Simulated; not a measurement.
CoCl2O2:

```
Co Cl O
1.0
     3.58087   -3.92695    0.00000
     3.58087    3.92695    0.00000
    -0.42040    0.00000    3.45761
Co Cl O
1 2 2
Cartesian
  0.0000 0.0000 0.0000
  5.3026 0.0000 1.4797
  1.4388 0.0000 1.9780
  3.5809 -2.2921 0.0000
  3.5809 2.2921 0.0000
```

The cell comes from a database or a generator and needn't be the stable form of this composition.

* Program: an electronic-structure code
* Task: relaxation of cell and atoms
* Functional: LDA
* Potentials or basis: built-in PAW
* Cutoff: 420 eV (not typed: the program's choice for these potentials)
* k mesh: 5 × 5 × 8
* Occupations: fermi-dirac, width 0.05 eV
* Spin: collinear spin, ferromagnetic start
* Starting moments: [2.0, 0.0, 0.0, 0.0, 0.0] μB
* Hubbard terms: Co d U = 2 eV

At the start: volume 19.45 Å³/atom.

Task: Where does the relaxation end?

Result: It ends after 22 steps and the volume is 12.60 Å³/atom (-35.2 %); space group C2/m (No. 12, to 0.05 Å); moment 1.48 μB per cell.

Step by step:
| step | energy change (eV) | largest force (eV/Å) | volume (Å³) |
| --- | --- | --- | --- |
| 1 | 0.0000 | 1.2665 | 97.24 |
| 2 | -0.2800 | 0.3445 | 85.05 |
| 3 | -0.3961 | 0.8673 | 75.19 |
| 4 | -0.4335 | 0.7187 | 73.18 |
| 5 | -0.5153 | 0.1537 | 68.96 |
| 6 | -0.5453 | 0.4992 | 63.26 |
| 7 | -0.5588 | 0.2817 | 66.38 |
| 8 | -0.5907 | 0.1987 | 63.57 |
| 9 | -0.5938 | 0.1268 | 63.57 |
| 10 | -0.6104 | 0.1273 | 62.45 |
| 11 | -0.6170 | 0.1835 | 61.35 |
| 12 | -0.6298 | 0.0590 | 63.66 |
| 13 | -0.6349 | 0.0337 | 63.21 |
| 14 | -0.6339 | 0.0316 | 63.52 |
| 15 | -0.6347 | 0.0031 | 63.37 |
| 16 | -0.6184 | 0.0069 | 63.37 |
| 17 | -0.6205 | 0.0067 | 62.99 |
| 18 | -0.6205 | 0.0059 | 63.01 |
| 19 | -0.6191 | 0.0059 | 63.01 |
| 20 | -0.6192 | 0.0012 | 62.99 |
| 21 | -0.6191 | 0.0013 | 62.99 |
| 22 | -0.6191 | 0.0013 | 62.99 |

Final structure:
```
Co Cl O
1.0
     3.15271   -3.01105    0.38656
     3.15271    3.01105    0.38656
     0.00312    0.00000    3.31787
Co Cl O
1 2 2
Direct
  0.00000 0.00000 0.00000
  0.75351 0.75351 0.56134
  0.24649 0.24649 0.43866
  0.72016 0.27984 0.00000
  0.27984 0.72016 0.00000
```

Caveat: the magnetic or orbital state may not be the lowest; the volume moved by over 15 %; the plane-wave basis is chosen anew once the cell has moved, so the energies of steps on either side of that aren't comparable; the pressure holds a Pulay correction of +0.6 GPa for the finite cutoff; a cell with one magnetic atom can't hold antiferromagnetic order, which such compounds often take; the PAW data sets come from PBE, with cores solved anew for the run's functional, which leaves a small shift of forces and pressure.

Timing: the LDA+U cell relaxation behind this (5 atoms in its input) took 5 min (wall time) on 2 threads of Arm Neoverse V2, with a peak memory of 0.65 GiB. Command: `dft run input.yaml --threads 2 --pin off --max-ram 5632MiB --backend cpu --events-out ev --progress --plain --runs-dir out`. The host was shared, and the program was a development build.
